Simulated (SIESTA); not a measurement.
Crystal: CdPbS2.

```xyz
4
Lattice="2.0393 1.1774 6.6226 -2.0393 1.1774 6.6226 0.0000 -2.3548 6.6226" Properties=species:S:1:pos:R:3 pbc="T T T"
Pb    0.0000    0.0000    9.9339
Cd    0.0000    0.0000    0.0000
S     0.0000    0.0000    5.1402
S     0.0000    0.0000   14.7275
```

The cell comes from a database or a generator and needn't be the stable form of this composition.

```yaml
Program: SIESTA 5.4.2
Task: single point
Functional: PBEsol
Potentials_or_basis: PseudoDojo 0.4 standard (PBEsol files)
Basis: DZP (energy shift 0.003 Ry; two zetas on semicore shells)
Grid_cutoff: 800 Ry
Energy_shift: 0.003 Ry
k_mesh: 8 × 8 × 8
Occupations: fermi-dirac, width 0.05 eV
Spin: no spin polarisation
```

On this cell: pressure -3.1 GPa; largest force 0.126 eV/Å; band gap on the k mesh 0.89 eV, indirect (least direct gap 1.09 eV).

The same run follows on a disturbed copy (atoms moved at random, drawn with an rms of 0.05 Å):

```
CELL_PARAMETERS angstrom
2.03929 1.17738 6.62259
-2.03929 1.17738 6.62259
0.00000 -2.35477 6.62259
ATOMIC_POSITIONS crystal
Pb 0.49399 0.49645 0.50470
Cd 0.00139 0.99554 0.00798
S 0.26046 0.25958 0.25452
S 0.74260 0.75781 0.72595
```

Task: What does the disturbed cell give?

Result: The energy moves by +5.3 meV/atom; pressure -3.0 GPa; largest force 0.341 eV/Å; band gap on the k mesh 0.91 eV, indirect (least direct gap 1.11 eV).

Forces in eV/Å, atoms in the order of the input:
```
Pb  -0.008  0.056  0.337
Cd  -0.032  0.074 -0.266
S   -0.034  0.024  0.177
S    0.074 -0.154 -0.247
```

Stress tensor (GPa, compression positive):
```
-2.80 -0.16 -0.19
-0.16 -3.11  0.16
-0.19  0.16 -2.95
```

Caveats: spin-orbit coupling is left out, which as a rule narrows the gap of such compounds by several tenths of an eV; the basis of atomic orbitals isn't converged, which shifts pressures, moduli and gaps.

A k mesh can miss the band edges.

Of two timed runs behind this (PBEsol single point; inputs of 4 atoms), the shorter needed 8.3 min of wall time and the longer 8.5 min, on one thread of Intel Xeon Platinum 8375C (Ice Lake). Launch command: `siesta < CdPbS2.fdf > CdPbS2.out 2>&1`. The hosts were shared with other jobs.
